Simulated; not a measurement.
# SeBr (doublet): PBE, BLYP, r2SCAN, B97M-V, PBE0, B3LYP, wB97M-V, B2PLYP over vertical spin and charge gaps, def2-QZVPP

Aim: run SeBr (doublet) with these functionals over vertical spin and charge gaps, and hold them against the top wave-function level at the same points.

Computed with an electronic-structure code, Gaussian basis. Level: def2-QZVPP, all electrons in the functionals, frozen cores in the correlation of double hybrids and RPA.

To be run: PBE, BLYP, r2SCAN, B97M-V, PBE0, B3LYP, wB97M-V, B2PLYP, at charge 0, doublet; charge 0, quartet; charge 1, singlet; charge 1, triplet.

8 further runs of the same task are left out: 8 set aside as unsound or not needed.

**1. The geometry**

The geometry is a PBE0/def2-TZVP stationary point (not a proven minimum). No spin-orbit coupling is included. The filled d shell of Se, Br may be among the frozen orbitals whatever the setting's name suggests; the logs give the count.

2 atoms, charge 0, spin multiplicity 2.

Atoms are counted from 1 here; the program's logs count them from 0.

Bond lengths: Se1–Br2 2.265 Å.

No dispersion term is added; B97M-V, wB97M-V hold VV10 nonlocal correlation. B3LYP takes the VWN-RPA correlation.

The geometry shown and the zero of energy belong to the point charge 0, doublet. The yardstick, RCCSD(T), and other wave-function levels (R restricted, U unrestricted, valence and pair active spaces) come from earlier runs.

**2. PBE, charge 0, doublet**

The input, in.yaml:

```yaml
crystal:
  periodic: [false, false, false]
  atoms:
    - {symbol: Se, position_ang: [0.000000, 0.000000, 0.000000]}
    - {symbol: Br, position_ang: [0.000000, 0.000000, 2.265400]}
basis:
  gaussian: {orbitals: "def2-QZVPP.json"}
magnetization: {spin_polarized: true, initial_magnetization: 1}
hamiltonian: {xc: {name: PBE}}
output: {orbitals: {seedname: orbitals}}
```

On the command line:

```sh
$ dft run in.yaml --threads 1 --pin off --events-out ev --progress --plain --max-ram 2393MiB
```

The program printed, cut to the lines that bear on the results:

```text
Functional definition: PBE
  name "PBE"
  cite "Perdew, Burke & Ernzerhof, Phys. Rev. Lett. 77, 3865 (1996) doi:10.1103/PhysRevLett.77.3865"
  parent pbe
[...]
969 factors; their error is unknown
[...]
mean field -135378.25369040 eV, -4975.0590604460 hartree, gradient 1.0e-5 eV, S^2 0.752451; 1 other end points of the search recorded, 0 dependent functions left out
reference -135378.25371792 eV, -4975.0590614575 hartree; 35, 34 occupied and 143, 144 virtual orbitals, 969 factors
Total energy: -135378.25371792 eV, -4975.0590614575 hartree
```

Wall time 6.5 s (1 thread of Arm Neoverse V2, shared host); peak memory 0.35 GiB.

From the report: ⟨S²⟩ of the determinant 0.752 (pure doublet: 0.75).

**3. PBE, charge 0, quartet**

Changes to in.yaml since step 2:

```diff
@@ -7,3 +7,3 @@
   gaussian: {orbitals: "def2-QZVPP.json"}
-magnetization: {spin_polarized: true, initial_magnetization: 1}
+magnetization: {spin_polarized: true, initial_magnetization: 3}
 hamiltonian: {xc: {name: PBE}}
```

The command is unchanged.

The program printed, cut to the lines that bear on the results:

```text
Functional definition: PBE
  name "PBE"
  cite "Perdew, Burke & Ernzerhof, Phys. Rev. Lett. 77, 3865 (1996) doi:10.1103/PhysRevLett.77.3865"
  parent pbe
[...]
969 factors; their error is unknown
[...]
mean field -135376.29380058 eV, -4974.9870358238 hartree, gradient 4.1e-5 eV, S^2 3.752692; 0 other end points of the search recorded, 0 dependent functions left out
reference -135376.29382932 eV, -4974.9870368798 hartree; 36, 33 occupied and 142, 145 virtual orbitals, 969 factors
Total energy: -135376.29382932 eV, -4974.9870368798 hartree
```

Run time: 4 s. Hardware: 1 thread of Arm Neoverse V2, shared host.

From the report: ⟨S²⟩ of the determinant 3.753 (pure quartet: 3.75).

From charge 0, doublet: +45.2 kcal/mol.

**4. PBE, charge 1, singlet**

Changes to in.yaml since step 3:

```diff
@@ -7,3 +7,4 @@
   gaussian: {orbitals: "def2-QZVPP.json"}
-magnetization: {spin_polarized: true, initial_magnetization: 3}
+total_charge: 1
+magnetization: {spin_polarized: true, initial_magnetization: 0}
 hamiltonian: {xc: {name: PBE}}
```

The command is unchanged.

The program printed, cut to the lines that bear on the results:

```text
Functional definition: PBE
  name "PBE"
  cite "Perdew, Burke & Ernzerhof, Phys. Rev. Lett. 77, 3865 (1996) doi:10.1103/PhysRevLett.77.3865"
  parent pbe
[...]
969 factors; their error is unknown
[...]
mean field -135369.11154872 eV, -4974.7230929361 hartree, gradient 6.2e-5 eV, S^2 1.004373; 9 other end points of the search recorded, 0 dependent functions left out
reference -135369.11158077 eV, -4974.7230941138 hartree; 34, 34 occupied and 144, 144 virtual orbitals, 969 factors
Total energy: -135369.11158077 eV, -4974.7230941138 hartree
```

Wall time 28 s (1 thread of Arm Neoverse V2, shared host); peak memory 0.39 GiB.

From the report: ⟨S²⟩ of the determinant 1.004 (pure singlet: 0.00). The determinant is far from a pure spin state, so its energy mixes those of several spin states (harmless only where they are near-degenerate, as at dissociation).

From charge 0, doublet: +210.8 kcal/mol.

**5. PBE, charge 1, triplet**

Changes to in.yaml since step 4:

```diff
@@ -8,3 +8,3 @@
 total_charge: 1
-magnetization: {spin_polarized: true, initial_magnetization: 0}
+magnetization: {spin_polarized: true, initial_magnetization: 2}
 hamiltonian: {xc: {name: PBE}}
```

Launched as before.

The program printed, cut to the lines that bear on the results:

```text
Functional definition: PBE
  name "PBE"
  cite "Perdew, Burke & Ernzerhof, Phys. Rev. Lett. 77, 3865 (1996) doi:10.1103/PhysRevLett.77.3865"
  parent pbe
[...]
969 factors; their error is unknown
[...]
mean field -135369.36995407 eV, -4974.7325891577 hartree, gradient 1.3e-5 eV, S^2 2.003613; 0 other end points of the search recorded, 0 dependent functions left out
reference -135369.36998665 eV, -4974.7325903549 hartree; 35, 33 occupied and 143, 145 virtual orbitals, 969 factors
Total energy: -135369.36998665 eV, -4974.7325903549 hartree
```

Run time: 3.9 s. Hardware: 1 thread of Arm Neoverse V2, shared host.

From the report: ⟨S²⟩ of the determinant 2.004 (pure triplet: 2.00).

From charge 0, doublet: +204.9 kcal/mol.

**6. BLYP, charge 0, doublet**

The input, in.yaml:

```yaml
crystal:
  periodic: [false, false, false]
  atoms:
    - {symbol: Se, position_ang: [0.000000, 0.000000, 0.000000]}
    - {symbol: Br, position_ang: [0.000000, 0.000000, 2.265400]}
basis:
  gaussian: {orbitals: "def2-QZVPP.json"}
magnetization: {spin_polarized: true, initial_magnetization: 1}
hamiltonian: {xc: {name: BLYP}}
```

Same command.

The program printed, cut to the lines that bear on the results:

```text
Functional definition: BLYP
  name "BLYP"
  cite "Becke, Phys. Rev. A 38, 3098 (1988) doi:10.1103/PhysRevA.38.3098"
  cite "Lee, Yang & Parr, Phys. Rev. B 37, 785 (1988) doi:10.1103/PhysRevB.37.785"
[...]
969 factors; their error is unknown
[...]
mean field -135400.43045928 eV, -4975.8740416703 hartree, gradient 1.5e-5 eV, S^2 0.751879; 1 other end points of the search recorded, 0 dependent functions left out
reference -135400.43070207 eV, -4975.8740505929 hartree; 35, 34 occupied and 143, 144 virtual orbitals, 969 factors
Total energy: -135400.43070207 eV, -4975.8740505929 hartree
```

It took 6.5 s on 1 thread of Arm Neoverse V2, shared host; peak memory 0.35 GiB.

From the report: ⟨S²⟩ of the determinant 0.752 (pure doublet: 0.75).

**7. BLYP, charge 0, quartet**

Changes to in.yaml since step 6:

```diff
@@ -7,3 +7,3 @@
   gaussian: {orbitals: "def2-QZVPP.json"}
-magnetization: {spin_polarized: true, initial_magnetization: 1}
+magnetization: {spin_polarized: true, initial_magnetization: 3}
 hamiltonian: {xc: {name: BLYP}}
```

Same command.

The program printed, cut to the lines that bear on the results:

```text
Functional definition: BLYP
  name "BLYP"
  cite "Becke, Phys. Rev. A 38, 3098 (1988) doi:10.1103/PhysRevA.38.3098"
  cite "Lee, Yang & Parr, Phys. Rev. B 37, 785 (1988) doi:10.1103/PhysRevB.37.785"
[...]
969 factors; their error is unknown
[...]
mean field -135398.40248531 eV, -4975.7995150018 hartree, gradient 6.5e-5 eV, S^2 3.752437; 0 other end points of the search recorded, 0 dependent functions left out
reference -135398.40272687 eV, -4975.7995238790 hartree; 36, 33 occupied and 142, 145 virtual orbitals, 969 factors
Total energy: -135398.40272687 eV, -4975.7995238790 hartree
```

It took 3.8 s on 1 thread of Arm Neoverse V2, shared host.

From the report: ⟨S²⟩ of the determinant 3.752 (pure quartet: 3.75).

From charge 0, doublet: +46.8 kcal/mol.

**8. BLYP, charge 1, singlet**

Changes to in.yaml since step 7:

```diff
@@ -7,3 +7,4 @@
   gaussian: {orbitals: "def2-QZVPP.json"}
-magnetization: {spin_polarized: true, initial_magnetization: 3}
+total_charge: 1
+magnetization: {spin_polarized: true, initial_magnetization: 0}
 hamiltonian: {xc: {name: BLYP}}
```

Same command.

The program printed, cut to the lines that bear on the results:

```text
Functional definition: BLYP
  name "BLYP"
  cite "Becke, Phys. Rev. A 38, 3098 (1988) doi:10.1103/PhysRevA.38.3098"
  cite "Lee, Yang & Parr, Phys. Rev. B 37, 785 (1988) doi:10.1103/PhysRevB.37.785"
[...]
969 factors; their error is unknown
[...]
mean field -135391.44054905 eV, -4975.5436685633 hartree, gradient 6.0e-5 eV, S^2 1.003432; 7 other end points of the search recorded, 0 dependent functions left out
reference -135391.44080358 eV, -4975.5436779168 hartree; 34, 34 occupied and 144, 144 virtual orbitals, 969 factors
Total energy: -135391.44080358 eV, -4975.5436779168 hartree
```

It took 26 s on 1 thread of Arm Neoverse V2, shared host; peak memory 0.39 GiB.

From the report: ⟨S²⟩ of the determinant 1.003 (pure singlet: 0.00). The determinant is far from a pure spin state, so its energy mixes those of several spin states (harmless only where they are near-degenerate, as at dissociation).

From charge 0, doublet: +207.3 kcal/mol.

**9. BLYP, charge 1, triplet**

Changes to in.yaml since step 8:

```diff
@@ -8,3 +8,3 @@
 total_charge: 1
-magnetization: {spin_polarized: true, initial_magnetization: 0}
+magnetization: {spin_polarized: true, initial_magnetization: 2}
 hamiltonian: {xc: {name: BLYP}}
```

Launched as before.

The program printed, cut to the lines that bear on the results:

```text
Functional definition: BLYP
  name "BLYP"
  cite "Becke, Phys. Rev. A 38, 3098 (1988) doi:10.1103/PhysRevA.38.3098"
  cite "Lee, Yang & Parr, Phys. Rev. B 37, 785 (1988) doi:10.1103/PhysRevB.37.785"
[...]
969 factors; their error is unknown
[...]
mean field -135391.65960925 eV, -4975.5517188768 hartree, gradient 7.4e-5 eV, S^2 2.002870; 0 other end points of the search recorded, 0 dependent functions left out
reference -135391.65986439 eV, -4975.5517282530 hartree; 35, 33 occupied and 143, 145 virtual orbitals, 969 factors
Total energy: -135391.65986439 eV, -4975.5517282530 hartree
```

Wall time 4 s (1 thread of Arm Neoverse V2, shared host).

From the report: ⟨S²⟩ of the determinant 2.003 (pure triplet: 2.00).

From charge 0, doublet: +202.3 kcal/mol.

**10. r2SCAN, charge 0, doublet**

The input, in.yaml:

```yaml
crystal:
  periodic: [false, false, false]
  atoms:
    - {symbol: Se, position_ang: [0.000000, 0.000000, 0.000000]}
    - {symbol: Br, position_ang: [0.000000, 0.000000, 2.265400]}
basis:
  gaussian: {orbitals: "def2-QZVPP.json"}
magnetization: {spin_polarized: true, initial_magnetization: 1}
hamiltonian: {xc: {name: r2SCAN}}
```

Same command.

The program printed, cut to the lines that bear on the results:

```text
Functional definition: r2SCAN
  name "r2SCAN"
  cite "Furness, Kaplan, Ning, Perdew & Sun, J. Phys. Chem. Lett. 11, 8208 (2020) doi:10.1021/acs.jpclett.0c02405"
  cite "Furness, Kaplan, Ning, Perdew & Sun, J. Phys. Chem. Lett. 11, 9248 (2020) doi:10.1021/acs.jpclett.0c03077"
  parent r2scan
[...]
969 factors; their error is unknown
[...]
mean field -135397.57018235 eV, -4975.7689284319 hartree, gradient 6.2e-5 eV, S^2 0.755054; 1 other end points of the search recorded, 0 dependent functions left out
reference -135397.57019297 eV, -4975.7689288223 hartree; 35, 34 occupied and 143, 144 virtual orbitals, 969 factors
Total energy: -135397.57019297 eV, -4975.7689288223 hartree
```

Wall time 15 s (1 thread of Arm Neoverse V2, shared host); peak memory 0.36 GiB.

From the report: ⟨S²⟩ of the determinant 0.755 (pure doublet: 0.75).

**11. r2SCAN, charge 0, quartet**

Changes to in.yaml since step 10:

```diff
@@ -7,3 +7,3 @@
   gaussian: {orbitals: "def2-QZVPP.json"}
-magnetization: {spin_polarized: true, initial_magnetization: 1}
+magnetization: {spin_polarized: true, initial_magnetization: 3}
 hamiltonian: {xc: {name: r2SCAN}}
```

Launched as before.

The program printed, cut to the lines that bear on the results:

```text
Functional definition: r2SCAN
  name "r2SCAN"
  cite "Furness, Kaplan, Ning, Perdew & Sun, J. Phys. Chem. Lett. 11, 8208 (2020) doi:10.1021/acs.jpclett.0c02405"
  cite "Furness, Kaplan, Ning, Perdew & Sun, J. Phys. Chem. Lett. 11, 9248 (2020) doi:10.1021/acs.jpclett.0c03077"
  parent r2scan
[...]
969 factors; their error is unknown
[...]
mean field -135395.62956789 eV, -4975.6976121662 hartree, gradient 4.9e-5 eV, S^2 3.756773; 0 other end points of the search recorded, 0 dependent functions left out
reference -135395.62957867 eV, -4975.6976125620 hartree; 36, 33 occupied and 142, 145 virtual orbitals, 969 factors
Total energy: -135395.62957867 eV, -4975.6976125620 hartree
```

It took 9.5 s on 1 thread of Arm Neoverse V2, shared host; peak memory 0.26 GiB.

From the report: ⟨S²⟩ of the determinant 3.757 (pure quartet: 3.75).

From charge 0, doublet: +44.8 kcal/mol.

**12. r2SCAN, charge 1, singlet**

Changes to in.yaml since step 11:

```diff
@@ -7,3 +7,4 @@
   gaussian: {orbitals: "def2-QZVPP.json"}
-magnetization: {spin_polarized: true, initial_magnetization: 3}
+total_charge: 1
+magnetization: {spin_polarized: true, initial_magnetization: 0}
 hamiltonian: {xc: {name: r2SCAN}}
```

The command is unchanged.

The program printed, cut to the lines that bear on the results:

```text
Functional definition: r2SCAN
  name "r2SCAN"
  cite "Furness, Kaplan, Ning, Perdew & Sun, J. Phys. Chem. Lett. 11, 8208 (2020) doi:10.1021/acs.jpclett.0c02405"
  cite "Furness, Kaplan, Ning, Perdew & Sun, J. Phys. Chem. Lett. 11, 9248 (2020) doi:10.1021/acs.jpclett.0c03077"
  parent r2scan
[...]
969 factors; their error is unknown
[...]
mean field -135388.28535250 eV, -4975.4277172284 hartree, gradient 5.1e-5 eV, S^2 1.009873; 7 other end points of the search recorded, 0 dependent functions left out
reference -135388.28536482 eV, -4975.4277176811 hartree; 34, 34 occupied and 144, 144 virtual orbitals, 969 factors
Total energy: -135388.28536482 eV, -4975.4277176811 hartree
```

It took 48 s on 1 thread of Arm Neoverse V2, shared host; peak memory 0.44 GiB.

From the report: ⟨S²⟩ of the determinant 1.010 (pure singlet: 0.00). The determinant is far from a pure spin state, so its energy mixes those of several spin states (harmless only where they are near-degenerate, as at dissociation).

From charge 0, doublet: +214.1 kcal/mol.

**13. r2SCAN, charge 1, triplet**

Changes to in.yaml since step 12:

```diff
@@ -8,3 +8,3 @@
 total_charge: 1
-magnetization: {spin_polarized: true, initial_magnetization: 0}
+magnetization: {spin_polarized: true, initial_magnetization: 2}
 hamiltonian: {xc: {name: r2SCAN}}
```

Launched as before.

The program printed, cut to the lines that bear on the results:

```text
Functional definition: r2SCAN
  name "r2SCAN"
  cite "Furness, Kaplan, Ning, Perdew & Sun, J. Phys. Chem. Lett. 11, 8208 (2020) doi:10.1021/acs.jpclett.0c02405"
  cite "Furness, Kaplan, Ning, Perdew & Sun, J. Phys. Chem. Lett. 11, 9248 (2020) doi:10.1021/acs.jpclett.0c03077"
  parent r2scan
[...]
969 factors; their error is unknown
[...]
mean field -135388.56822882 eV, -4975.4381127416 hartree, gradient 2.9e-5 eV, S^2 2.007604; 0 other end points of the search recorded, 0 dependent functions left out
reference -135388.56824125 eV, -4975.4381131982 hartree; 35, 33 occupied and 143, 145 virtual orbitals, 969 factors
Total energy: -135388.56824125 eV, -4975.4381131982 hartree
```

Run time: 8.5 s. Hardware: 1 thread of Arm Neoverse V2, shared host; peak memory 0.26 GiB.

From the report: ⟨S²⟩ of the determinant 2.008 (pure triplet: 2.00).

From charge 0, doublet: +207.6 kcal/mol.

[end of part 1 of 3]
